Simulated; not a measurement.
Molecular dynamics of H7C8N4O4, charge -1

The input (input.yaml):

```yaml
accuracy: low
crystal:
  lattice:
    - [3.7376, 0.0, 0.0]
    - [0.0, 11.0011, 0.0]
    - [-0.674901, 0.0, 5.678434]
  atoms:
    - { symbol: H, position: [0.1242, 0.3042, 0.4082] }
    - { symbol: H, position: [0.8758, 0.8042, 0.0918] }
    - { symbol: H, position: [0.8758, 0.6958, 0.5918] }
    - { symbol: H, position: [0.1242, 0.1958, 0.9082] }
    - { symbol: H, position: [0.2348, 0.5795, 0.8531] }
    - { symbol: H, position: [0.7652, 0.0795, 0.6469] }
    - { symbol: H, position: [0.2348, 0.9205, 0.3531] }
    - { symbol: C, position: [0.0743, 0.38407, 0.4468] }
    - { symbol: C, position: [0.9257, 0.88407, 0.0532] }
    - { symbol: C, position: [0.9257, 0.61593, 0.5532] }
    - { symbol: C, position: [0.0743, 0.11593, 0.9468] }
    - { symbol: C, position: [0.1397, 0.54639, 0.7094] }
    - { symbol: C, position: [0.8603, 0.04639, 0.7906] }
    - { symbol: C, position: [0.8603, 0.45361, 0.2906] }
    - { symbol: C, position: [0.1397, 0.95361, 0.2094] }
    - { symbol: "N", position: [0.2159, 0.42985, 0.6583] }
    - { symbol: "N", position: [0.7841, 0.92985, 0.8417] }
    - { symbol: "N", position: [0.7841, 0.57015, 0.3417] }
    - { symbol: "N", position: [0.2159, 0.07015, 0.1583] }
    - { symbol: O, position: [0.423, 0.36378, 0.8052] }
    - { symbol: O, position: [0.577, 0.86378, 0.6948] }
    - { symbol: O, position: [0.577, 0.63622, 0.1948] }
    - { symbol: O, position: [0.423, 0.13622, 0.3052] }
total_charge: -1
basis:
  ecutwfc: 420.0
kpoints:
  mp_grid: { grid: [3, 1, 2] }
hamiltonian:
  xc: pbe
  dispersion: d3bj
scf:
  occupations: { method: fermi_dirac, width: 0.05 }
  lower_state_search: "off"
md:
  timestep: 0.75
  n_steps: 130
  ensemble: nve
  temperature: 2400.0
  initial_velocities: maxwell_boltzmann
  seed: 118939
```

Command:

```bash
$ dft run input.yaml --threads 1 --pin off --max-ram 3072MiB --backend cpu --events-out ev --progress --plain --runs-dir out
```

It starts from an unrelaxed structure (largest force component 8.37 eV/Å).

Output, in part (step lines):

```
md step     0: t =     0.00 fs  T =  2400.0 K  F+E_penalty+E_count = -5906.86287247 eV  E_kin = 6.824928 eV  conserved = -5900.03794453 eV  (15 SCF iters)
[... lines left out ...]
```

The steps, from the saved trajectory:

| time (fs) | T (K) | potential energy less start (eV) | conserved less start (meV/atom) |
| --- | --- | --- | --- |
| 0.0 | 2400 | 0.000 | 0.00 |
| 3.0 | 2985 | -1.817 | -6.60 |
| 6.0 | 1319 | 3.000 | -3.20 |
| 9.0 | 2607 | -0.765 | -7.68 |
| 12.0 | 1580 | 2.296 | -1.61 |
| 15.0 | 2178 | 0.495 | -5.93 |
| 18.0 | 1134 | 3.514 | -3.68 |
| 21.0 | 2105 | 0.690 | -6.47 |
| 24.0 | 1686 | 1.980 | -2.18 |
| 27.0 | 2261 | 0.249 | -6.36 |
| 30.0 | 1676 | 1.941 | -5.08 |
| 33.0 | 2201 | 0.401 | -7.21 |
| 36.0 | 1788 | 1.652 | -3.88 |
| 39.0 | 2152 | 0.582 | -5.37 |
| 42.0 | 1775 | 1.670 | -4.67 |
| 45.0 | 2182 | 0.431 | -8.20 |
| 48.0 | 1961 | 1.087 | -7.06 |
| 51.0 | 1727 | 1.794 | -5.26 |
| 54.0 | 1706 | 1.850 | -5.38 |
| 57.0 | 1700 | 1.851 | -6.03 |
| 60.0 | 1634 | 2.022 | -6.86 |
| 63.0 | 1576 | 2.205 | -6.00 |
| 66.0 | 2012 | 0.961 | -6.13 |
| 69.0 | 2161 | 0.541 | -6.03 |
| 72.0 | 2003 | 0.974 | -6.71 |
| 75.0 | 1629 | 2.064 | -5.63 |
| 78.0 | 2076 | 0.756 | -7.15 |
| 81.0 | 1610 | 2.134 | -4.97 |
| 84.0 | 1998 | 1.000 | -6.26 |
| 87.0 | 1699 | 1.877 | -4.99 |
| 90.0 | 2200 | 0.406 | -7.10 |
| 93.0 | 1762 | 1.721 | -4.13 |
| 96.0 | 2146 | 0.595 | -5.57 |

The run went to its last step. The conserved energy wandered by up to 11.5 meV per atom (net -4.8 meV per atom), which is poor conservation. A run of 0.098 ps of so small a system gives no equilibrium averages. Limits of this set-up: coarse k mesh, low accuracy level, charged cell in a uniform background, uncorrected.

Mean squared displacements from the first frame to the last, about the centre of mass: H 1.26 Å², C 0.50 Å², N 0.25 Å², O 0.66 Å².

Last frame:

```xyz
23
Lattice="3.7376 0.0000 0.0000 0.0000 11.0011 0.0000 -0.6749 0.0000 5.6784" Properties=species:S:1:pos:R:3
H 0.578 3.522 1.162
H 4.001 8.397 0.943
H 2.511 7.644 3.851
H -1.311 2.282 5.603
H 0.613 5.726 4.994
H 1.117 0.145 4.237
H 1.694 10.038 2.400
C 0.088 4.514 1.762
C 4.002 9.496 0.495
C 3.112 6.711 3.257
C -1.148 1.204 5.871
C 0.071 5.732 3.922
C 2.032 0.208 5.115
C 3.036 5.558 1.031
C 0.879 10.413 1.424
N 0.343 4.655 3.117
N 2.352 9.861 5.332
N 2.780 6.603 1.906
N 0.599 0.822 1.100
O 1.004 3.594 3.625
O 1.779 9.054 4.639
O 2.103 7.770 1.344
O 1.437 1.867 1.459
```

The run took 10 min on 1 thread of Arm Neoverse V1 (shared host), peak memory 0.56 GiB.
